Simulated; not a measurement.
# CdTe: interstitial N

What does interstitial N do to the electrons of CdTe (F-43m host)? The defect is relaxed in a supercell and its densities are compared with the perfect crystal's.

The COD entry's cell or inner coordinates are ideal or old and differ from later refinements, so a difference from it is no clean test against experiment.

Computed with an electronic-structure code (DFT PBE, scalar-relativistic, plane waves, PAW, unless a step's input says otherwise).

### 1 The system as given

It takes space group F-43m (No. 216, cubic). Conventional cell: a = 6.410 Å, b = 6.410 Å, c = 6.410 Å, α = 90.00°, β = 90.00°, γ = 90.00°. Cd (site symmetry -43m) is surrounded by 4 Te at 2.78 Å. Around Te (site symmetry -43m) lie 4 Cd at 2.78 Å.

As a file:

```
Cd Te
1.0
     0.00000    9.61500    9.61500
     9.61500    0.00000    9.61500
     9.61500    9.61500    0.00000
Cd Te
27 27
Direct
  0.00000 0.00000 0.00000
  0.00000 0.00000 0.33333
  0.00000 0.00000 0.66667
  0.00000 0.33333 0.00000
  0.00000 0.33333 0.33333
  0.00000 0.33333 0.66667
  0.00000 0.66667 0.00000
  0.00000 0.66667 0.33333
  0.00000 0.66667 0.66667
  0.33333 0.00000 0.00000
  0.33333 0.00000 0.33333
  0.33333 0.00000 0.66667
  0.33333 0.33333 0.00000
  0.33333 0.33333 0.33333
  0.33333 0.33333 0.66667
  0.33333 0.66667 0.00000
  0.33333 0.66667 0.33333
  0.33333 0.66667 0.66667
  0.66667 0.00000 0.00000
  0.66667 0.00000 0.33333
  0.66667 0.00000 0.66667
  0.66667 0.33333 0.00000
  0.66667 0.33333 0.33333
  0.66667 0.33333 0.66667
  0.66667 0.66667 0.00000
  0.66667 0.66667 0.33333
  0.66667 0.66667 0.66667
  0.08333 0.08333 0.08333
  0.08333 0.08333 0.41667
  0.08333 0.08333 0.75000
  0.08333 0.41667 0.08333
  0.08333 0.41667 0.41667
  0.08333 0.41667 0.75000
  0.08333 0.75000 0.08333
  0.08333 0.75000 0.41667
  0.08333 0.75000 0.75000
  0.41667 0.08333 0.08333
  0.41667 0.08333 0.41667
  0.41667 0.08333 0.75000
  0.41667 0.41667 0.08333
  0.41667 0.41667 0.41667
  0.41667 0.41667 0.75000
  0.41667 0.75000 0.08333
  0.41667 0.75000 0.41667
  0.41667 0.75000 0.75000
  0.75000 0.08333 0.08333
  0.75000 0.08333 0.41667
  0.75000 0.08333 0.75000
  0.75000 0.41667 0.08333
  0.75000 0.41667 0.41667
  0.75000 0.41667 0.75000
  0.75000 0.75000 0.08333
  0.75000 0.75000 0.41667
  0.75000 0.75000 0.75000
```

The runs take a perfect supercell of 54 atoms; the defect goes to fractional position (0.583, 0.000, 0.917).

### 2 The perfect supercell

The input, input.yaml:

```yaml
crystal:
  lattice:
    - [0.0, 9.615, 9.615]
    - [9.615, 0.0, 9.615]
    - [9.615, 9.615, 0.0]
  atoms:
    - { symbol: Cd, position: [0.0, 0.0, 0.0] }
    - { symbol: Cd, position: [0.0, 0.0, 0.333333] }
    - { symbol: Cd, position: [0.0, 0.0, 0.666667] }
    - { symbol: Cd, position: [0.0, 0.333333, 0.0] }
    - { symbol: Cd, position: [0.0, 0.333333, 0.333333] }
    - { symbol: Cd, position: [0.0, 0.333333, 0.666667] }
    - { symbol: Cd, position: [0.0, 0.666667, 0.0] }
    - { symbol: Cd, position: [0.0, 0.666667, 0.333333] }
    - { symbol: Cd, position: [0.0, 0.666667, 0.666667] }
    - { symbol: Cd, position: [0.333333, 0.0, 0.0] }
    - { symbol: Cd, position: [0.333333, 0.0, 0.333333] }
    - { symbol: Cd, position: [0.333333, 0.0, 0.666667] }
    - { symbol: Cd, position: [0.333333, 0.333333, 0.0] }
    - { symbol: Cd, position: [0.333333, 0.333333, 0.333333] }
    - { symbol: Cd, position: [0.333333, 0.333333, 0.666667] }
    - { symbol: Cd, position: [0.333333, 0.666667, 0.0] }
    - { symbol: Cd, position: [0.333333, 0.666667, 0.333333] }
    - { symbol: Cd, position: [0.333333, 0.666667, 0.666667] }
    - { symbol: Cd, position: [0.666667, 0.0, 0.0] }
    - { symbol: Cd, position: [0.666667, 0.0, 0.333333] }
    - { symbol: Cd, position: [0.666667, 0.0, 0.666667] }
    - { symbol: Cd, position: [0.666667, 0.333333, 0.0] }
    - { symbol: Cd, position: [0.666667, 0.333333, 0.333333] }
    - { symbol: Cd, position: [0.666667, 0.333333, 0.666667] }
    - { symbol: Cd, position: [0.666667, 0.666667, 0.0] }
    - { symbol: Cd, position: [0.666667, 0.666667, 0.333333] }
    - { symbol: Cd, position: [0.666667, 0.666667, 0.666667] }
    - { symbol: Te, position: [0.083333, 0.083333, 0.083333] }
    - { symbol: Te, position: [0.083333, 0.083333, 0.416667] }
    - { symbol: Te, position: [0.083333, 0.083333, 0.75] }
    - { symbol: Te, position: [0.083333, 0.416667, 0.083333] }
    - { symbol: Te, position: [0.083333, 0.416667, 0.416667] }
    - { symbol: Te, position: [0.083333, 0.416667, 0.75] }
    - { symbol: Te, position: [0.083333, 0.75, 0.083333] }
    - { symbol: Te, position: [0.083333, 0.75, 0.416667] }
    - { symbol: Te, position: [0.083333, 0.75, 0.75] }
    - { symbol: Te, position: [0.416667, 0.083333, 0.083333] }
    - { symbol: Te, position: [0.416667, 0.083333, 0.416667] }
    - { symbol: Te, position: [0.416667, 0.083333, 0.75] }
    - { symbol: Te, position: [0.416667, 0.416667, 0.083333] }
    - { symbol: Te, position: [0.416667, 0.416667, 0.416667] }
    - { symbol: Te, position: [0.416667, 0.416667, 0.75] }
    - { symbol: Te, position: [0.416667, 0.75, 0.083333] }
    - { symbol: Te, position: [0.416667, 0.75, 0.416667] }
    - { symbol: Te, position: [0.416667, 0.75, 0.75] }
    - { symbol: Te, position: [0.75, 0.083333, 0.083333] }
    - { symbol: Te, position: [0.75, 0.083333, 0.416667] }
    - { symbol: Te, position: [0.75, 0.083333, 0.75] }
    - { symbol: Te, position: [0.75, 0.416667, 0.083333] }
    - { symbol: Te, position: [0.75, 0.416667, 0.416667] }
    - { symbol: Te, position: [0.75, 0.416667, 0.75] }
    - { symbol: Te, position: [0.75, 0.75, 0.083333] }
    - { symbol: Te, position: [0.75, 0.75, 0.416667] }
    - { symbol: Te, position: [0.75, 0.75, 0.75] }
basis:
  ecutwfc: 420
  fft_grid_basis: typed
kpoints:
  mp_grid: { grid: [1, 1, 1] }
hamiltonian:
  xc: pbe
  pseudopotentials: { kind: paw }
scf:
  occupations: { method: gaussian, width: 0.05 }
output:
  forces: true
  stress: false
  eigenvalues: true
  bader: false
  write_density: true
  volumetric_format: npy
```

Run with:

```
$ dft run input.yaml --threads 8 --pin off --max-ram 16384MiB --backend cpu --events-out ev --progress --plain --runs-dir out
```

Standard output, shortened:

```text
Warning: the atoms were moved onto the symmetric positions of the space group found under crystal.symmetry.tolerance 1.0e-5 (fractional; no operation is sought that the atoms, as they stand in a round, miss by more than twice it, and no atom is moved by as much as it), and the run uses [...]
Warning: RAYON_NUM_THREADS=8 ignored (pool sized by the plan → 8); use --threads N
[...]
Pseudopotentials: kind: paw
Pseudopotential: Cd, paw, valence charge 20, recommended cutoff 420 eV (normal), Cd.paw
Pseudopotential: Te, paw, valence charge 16, recommended cutoff 420 eV (normal), Te.paw
Functional definition: PBE
[...]
Crystal: 54 atoms, lattice volume = 1777.779 Å³
Basis set: ecut = 420 eV, 34717 PW (Γ), exchange–correlation on 192×192×192 points (8 copies of the dense FFT grid, shifted against one another)
[...]
k-points: 1
[...]
SCF iter   1: F=—  HF=-411344.947235 eV  |F-HF|=—  |Δ(HF+E_count)|=         —  Δρ=1.60e-3  dr2=7.98e-2  ethr=1.77e-3  ⟨swp⟩=6.0  Hψ=2074  notcnv=0  defer=24
[...]
SCF iter   8: F=-411344.942608 eV  HF=-411344.942608 eV  |F-HF|=1.66e-8  |Δ(HF+E_count)|=   6.49e-7  Δρ=5.60e-7  dr2=4.31e-9  ethr=1.03e-11  ⟨swp⟩=11.0  Hψ=2461  notcnv=0
[...]
SCF converged after 8 iterations
Free energy (F): -411344.942608 eV
[...]
E sigma→0 (E₀):  -411344.942608 eV
Fermi energy:    8.440115 eV
[...]
--- Forces (eV/Å), atoms counted from 1 ---
  atom   1  Cd     0.00000000    -0.00000000    -0.00000000
  atom   2  Cd     0.00000000    -0.00000000    -0.00000000
  atom   3  Cd     0.00000000    -0.00000000    -0.00000000
  atom   4  Cd     0.00000000    -0.00000000    -0.00000000
  atom   5  Cd     0.00000000    -0.00000000    -0.00000000
  atom   6  Cd     0.00000000    -0.00000000    -0.00000000
  atom   7  Cd     0.00000000    -0.00000000    -0.00000000
  atom   8  Cd     0.00000000    -0.00000000    -0.00000000
[...]
--- Band table (eV) ---
[...]
```

It took 26 s on 8 threads of Arm Neoverse N1, shared host; peak memory 2.9 GiB.

### 3 Relaxing the defect cell

Atoms within 3.2 Å of the site are nudged at random by about 0.03 Å, and the nearest get small starting moments, so that symmetry and spin can break.

Changes to input.yaml since step 2:

```diff
@@ -15,3 +15,3 @@
     - { symbol: Cd, position: [0.0, 0.666667, 0.666667] }
-    - { symbol: Cd, position: [0.333333, 0.0, 0.0] }
+    - { symbol: Cd, position: [0.3313111682, 0.0002257542, 0.0008340659] }
     - { symbol: Cd, position: [0.333333, 0.0, 0.333333] }
@@ -24,5 +24,5 @@
     - { symbol: Cd, position: [0.333333, 0.666667, 0.666667] }
-    - { symbol: Cd, position: [0.666667, 0.0, 0.0] }
+    - { symbol: Cd, position: [0.6666018813, -0.0006657366, 0.0006674121], spin: 0.5 }
     - { symbol: Cd, position: [0.666667, 0.0, 0.333333] }
-    - { symbol: Cd, position: [0.666667, 0.0, 0.666667] }
+    - { symbol: Cd, position: [0.6616825252, 0.0037067049, 0.6649709158] }
     - { symbol: Cd, position: [0.666667, 0.333333, 0.0] }
@@ -42,3 +42,3 @@
     - { symbol: Te, position: [0.083333, 0.75, 0.75] }
-    - { symbol: Te, position: [0.416667, 0.083333, 0.083333] }
+    - { symbol: Te, position: [0.4210431181, 0.0839613989, 0.0765979121], spin: 0.5 }
     - { symbol: Te, position: [0.416667, 0.083333, 0.416667] }
@@ -53,3 +53,3 @@
     - { symbol: Te, position: [0.75, 0.083333, 0.416667] }
-    - { symbol: Te, position: [0.75, 0.083333, 0.75] }
+    - { symbol: Te, position: [0.7510295809, 0.0811343075, 0.7522453722], spin: 0.5 }
     - { symbol: Te, position: [0.75, 0.416667, 0.083333] }
@@ -60,2 +60,5 @@
     - { symbol: Te, position: [0.75, 0.75, 0.75] }
+    - { symbol: "N", position: [0.5854115697, -0.003664122, 0.9171330184], spin: 0.5 }
+magnetization:
+  spin_polarized: true
 basis:
@@ -73,5 +76,10 @@
   stress: false
-  eigenvalues: true
+  eigenvalues: false
   bader: false
-  write_density: true
+  write_density: false
   volumetric_format: npy
+  populations: true
+relax:
+  adjacent_minimum: "off"
+  max_steps: 30
+  f_tol: 0.05
```

Run with:

```
$ dft run input.yaml --threads 8 --pin off --max-ram 16384MiB --backend cpu --events-out ev --progress --plain --runs-dir out
```

Standard output:

```text
settings of this run that can trade accuracy for cost: output.eigenvalues: false. Do not mix this run's numbers with those of runs without the same settings; the input reference describes each key
Warning: RAYON_NUM_THREADS=8 ignored (pool sized by the plan → 8); use --threads N
Engine: dft, aarch64-unknown-linux-gnu
[... 3 set-up lines as earlier in the session ...]
Pseudopotential: N, paw, valence charge 5, recommended cutoff 420 eV (normal), N.paw
[... 1 set-up line as earlier in the session ...]
  parameter kappa = 0.804
  parameter beta = 0.06672455060314922
  exchange = pbe_x(kappa = kappa, mu = beta*pi^2/3)
  correlation = pbe_c(beta = beta)
Crystal: 55 atoms, lattice volume = 1777.779 Å³
Basis set: ecut = 420 eV, 34717 PW (Γ), exchange–correlation on 192×192×192 points (8 copies of the dense FFT grid, shifted against one another)
Bands: 588, of which v1, the nominal top of the filled ones, is band 489 counted from 1 (488 counted from 0)
Symmetry: 1 space group operations
Space group: P1 (ITA 1), of the structure as read, at distance tolerance 1.2e-4 Å
Magnetic group: BNS 1.1 (UNI 1), of the structure as read, at distance tolerance 1.2e-4 Å
k-points: 1
Non-local potential: Cd, projectors of the file, l = 0: 3, l = 1: 2, l = 2: 2, l = 3: 1
Non-local potential: Te, projectors of the file, l = 0: 2, l = 1: 2, l = 2: 2, l = 3: 2
Non-local potential: N, projectors of the file, l = 0: 2, l = 1: 2, l = 2: 1
PAW form: soft (Blöchl's): semilocal exchange-correlation on the pseudo side does not see the compensation charge
PAW one-centre angular grid: Cd, 590 points (default); XC on 64 Gauss nodes
PAW one-centre angular grid: Te, 590 points (default); XC on 64 Gauss nodes
PAW one-centre angular grid: N, 110 points (default); XC on 64 Gauss nodes
Initial density: superposition of atomic densities (chi_scale 0.1, normalization cell, long waves kept (reshape's long-wave potential 0.33 eV rms))
Starting moments: Σ|m| = 2 μB on 4 of 55 sites
Initial wavefunctions: pseudopotential atomic-orbital guess
Functional: x = pbe(κ = 0.804, μ = 0.2195149727645171), c = pbe(β = 0.06672455060314922)
SCF iter   1: F=—  HF=-411733.374463 eV  |F-HF|=—  |Δ(HF+E_count)|=         —  Δρ=1.84e-2 (↑1.84e-2 ↓1.76e-2)  dr2=6.00e1  dr2_m=5.90e-1  M=1.000 μB ∫|m|=1.097 μB  β_m=0.30  ethr=3.10e-3  ⟨swp⟩=6.0  Hψ=4180  notcnv=0  defer=47
preconditioner: auto → Resta (q_TF=auto, 2.469 Å⁻¹)  ε∞=4.2  [insulator: Δε(μ)=0.311 eV  Ē_g=10.967 eV  σ=0.050 eV  W_gap=1.00  n_scr=458 (ndim 8)  ℏωp=19.5 eV  f_vac=0.140  D(μ)=0.00/eV (n_scr^D=0)  ε∞_Penn≈4.2]
spin=Collinear: Resta preconditioning applied to the charge; magnetization (m = ρ↑ − ρ↓) channel mixes plain (no charge-response kernel on spin).
SCF iter   2: F=—  HF=-411727.733352 eV  |F-HF|=—  |Δ(HF+E_count)|=    5.64e0  Δρ=1.34e-2 (↑1.27e-2 ↓1.34e-2)  dr2=1.77e1  dr2_m=2.91e-1  M=0.994 μB ∫|m|=1.066 μB  β_m=0.30  ethr=3.10e-3  ⟨swp⟩=3.0  Hψ=1885  notcnv=0  defer=179
SCF iter   3: F=—  HF=-411725.176868 eV  |F-HF|=—  |Δ(HF+E_count)|=    2.56e0  Δρ=8.06e-3 (↑7.87e-3 ↓8.06e-3)  dr2=5.75e0  dr2_m=1.89e-1  M=1.000 μB ∫|m|=1.097 μB  β_m=0.30  ethr=1.82e-3  ⟨swp⟩=3.0  Hψ=1870  notcnv=0  defer=182
SCF iter   4: F=—  HF=-411723.806039 eV  |F-HF|=—  |Δ(HF+E_count)|=    1.37e0  Δρ=5.52e-3 (↑4.34e-3 ↓5.52e-3)  dr2=1.49e0  dr2_m=1.21e-1  M=1.000 μB ∫|m|=1.141 μB  β_m=0.30  ethr=5.89e-4  ⟨swp⟩=3.0  Hψ=1878  notcnv=0  defer=182
SCF iter   5: F=—  HF=-411723.724947 eV  |F-HF|=—  |Δ(HF+E_count)|=   8.11e-2  Δρ=2.44e-3 (↑2.40e-3 ↓2.44e-3)  dr2=2.65e-1  dr2_m=5.22e-2  M=1.000 μB ∫|m|=1.116 μB  β_m=0.30  ethr=1.52e-4  ⟨swp⟩=3.0  Hψ=1504  notcnv=0  defer=182
SCF iter   6: F=—  HF=-411723.761034 eV  |F-HF|=—  |Δ(HF+E_count)|=   3.61e-2  Δρ=1.57e-3 (↑1.47e-3 ↓1.57e-3)  dr2=2.84e-2  dr2_m=3.16e-2  M=1.000 μB ∫|m|=1.126 μB  β_m=0.30  ethr=2.71e-5  ⟨swp⟩=3.0  Hψ=1860  notcnv=0  defer=180
[... 134 lines left out ...]
    - { symbol: Te, position: [0.10226944673983122, 0.058532684351759554, 0.4259226571016874] }
    - { symbol: Te, position: [0.06825542493444395, 0.10065003038082712, 0.7520607216512679] }
    - { symbol: Te, position: [0.11694109383867887, 0.3682200363709026, 0.09481154261830871] }
    - { symbol: Te, position: [0.08442606327845084, 0.4140014838199033, 0.4153829517928692] }
    - { symbol: Te, position: [0.06850734623312893, 0.44147844376835566, 0.7484759037572959] }
    - { symbol: Te, position: [0.09568137596664367, 0.7385477164338896, 0.09541630507497217] }
    - { symbol: Te, position: [0.07278556998499636, 0.7492650314364326, 0.43650031031494435] }
    - { symbol: Te, position: [0.02135289881486685, 0.7843395185170088, 0.7978475104238083] }
    - { symbol: Te, position: [0.48397751474685724, 0.07085755760477516, 0.02667634744054781] }
    - { symbol: Te, position: [0.4171408413378227, 0.08894888188829822, 0.40006620106401464] }
    - { symbol: Te, position: [0.40088029123289864, 0.1079155927731032, 0.7321427141580996] }
    - { symbol: Te, position: [0.42881779284088173, 0.41462257730054763, 0.07440320364054936] }
    - { symbol: Te, position: [0.41963043045961523, 0.42822409459607724, 0.4037843099385155] }
    - { symbol: Te, position: [0.3686322158248084, 0.46839920076633806, 0.7449336229467851] }
    - { symbol: Te, position: [0.4170184175749608, 0.7601155084953721, 0.0902895960297676] }
    - { symbol: Te, position: [0.41124997542576736, 0.7571129087959326, 0.426377746889677] }
    - { symbol: Te, position: [0.40137769426607395, 0.7686516735999832, 0.7522422441472396] }
    - { symbol: Te, position: [0.7608665843442693, 0.04521842059661718, 0.06638074755333834] }
    - { symbol: Te, position: [0.7554735518549015, 0.08192628051167372, 0.3819814977248216] }
    - { symbol: Te, position: [0.7065217376817157, 0.13043711246420525, 0.7331914069765482] }
    - { symbol: Te, position: [0.7549691404868363, 0.4071843586923004, 0.06489514696528087] }
    - { symbol: Te, position: [0.7550706836196499, 0.3612395841325043, 0.44975590298334533] }
    - { symbol: Te, position: [0.7376351177223155, 0.437113205805842, 0.7536090622310846] }
    - { symbol: Te, position: [0.7821696954254975, 0.6422253282547021, 0.14360664825989145] }
    - { symbol: Te, position: [0.7457426726286072, 0.7353136931462634, 0.43068291837591954] }
    - { symbol: Te, position: [0.7208717077213724, 0.7909179697578128, 0.7613956168487744] }
    - { symbol: N, position: [0.6436999303103474, 0.003289849421131419, 0.893049644488678] }
--- Löwdin populations: 55 sites ---
  site symbol       q [e]    m [muB]
     0     Cd     18.8385     0.0082
     1     Cd     18.8405     0.0116
     2     Cd     18.9143     0.0546
     3     Cd     18.8345     0.0082
     4     Cd     18.8485     0.0114
     5     Cd     18.8318     0.0049
     6     Cd     18.8707     0.0199
     7     Cd     18.8302     0.0078
     8     Cd     18.8387     0.0054
     9     Cd     18.8459     0.0118
    10     Cd     18.9907     0.1461
    11     Cd     18.8371     0.0132
    12     Cd     18.8736     0.0153
    13     Cd     18.8298     0.0068
    14     Cd     18.8311     0.0052
    15     Cd     18.8366     0.0087
    16     Cd     18.8305     0.0057
    17     Cd     18.8601     0.0114
    18     Cd     18.8695    -0.0002
    19     Cd     18.8400     0.0080
    20     Cd     18.8566     0.0094
    21     Cd     18.8397     0.0063
    22     Cd     18.8404     0.0060
    23     Cd     18.8739     0.0028
    24     Cd     18.8432     0.0081
    25     Cd     18.8743     0.0244
    26     Cd     18.8442     0.0006
    27     Te     16.9482     0.0082
    28     Te     16.9448     0.0132
    29     Te     16.9609     0.0157
    30     Te     16.9149     0.0076
    31     Te     16.9646     0.0024
    32     Te     16.9602     0.0025
    33     Te     16.9564     0.0063
    34     Te     16.9622     0.0036
    35     Te     16.9742     0.0088
    36     Te     16.2547     0.0569
    37     Te     16.9546     0.0373
    38     Te     16.9567     0.0094
    39     Te     16.9643     0.0036
    40     Te     16.9619     0.0030
    41     Te     16.9310     0.0060
    42     Te     16.9503     0.0051
    43     Te     16.9228     0.0283
    44     Te     16.9768     0.0040
    45     Te     16.9202     0.0129
    46     Te     16.9460     0.0066
    47     Te     16.1459     0.0176
    48     Te     16.9355     0.0031
    49     Te     16.8840     0.0046
    50     Te     16.9461     0.0021
    51     Te     16.9242     0.0057
    52     Te     16.9489     0.0070
    53     Te     16.9194     0.0079
    54      N      6.0148     0.1461
  spilling = 0.006029 (of n_electrons = 977.000000)
settings of this run that can trade accuracy for cost: output.eigenvalues: false. Do not mix this run's numbers with those of runs without the same settings; the input reference describes each key
```

It took 13 min on 8 threads of Arm Neoverse N1, shared host; peak memory 5 GiB.

```
step  energy from step 1 (eV)  largest force component (eV/Å)
   1                    0.000                           3.732
   2                   -0.766                           1.052
   3                   -1.067                           0.937
   4                   -1.257                           0.190
   5                   -1.348                           0.386
   6                   -1.441                           0.406
   7                   -1.529                           0.181
   8                   -1.606                           0.087
   9                   -1.657                           0.120
  10                   -1.710                           0.130
  11                   -1.740                           0.120
  12                   -1.765                           0.082
  13                   -1.761                           0.208
  14                   -1.782                           0.058
  15                   -1.786                           0.040
```

[end of part 1 of 3]
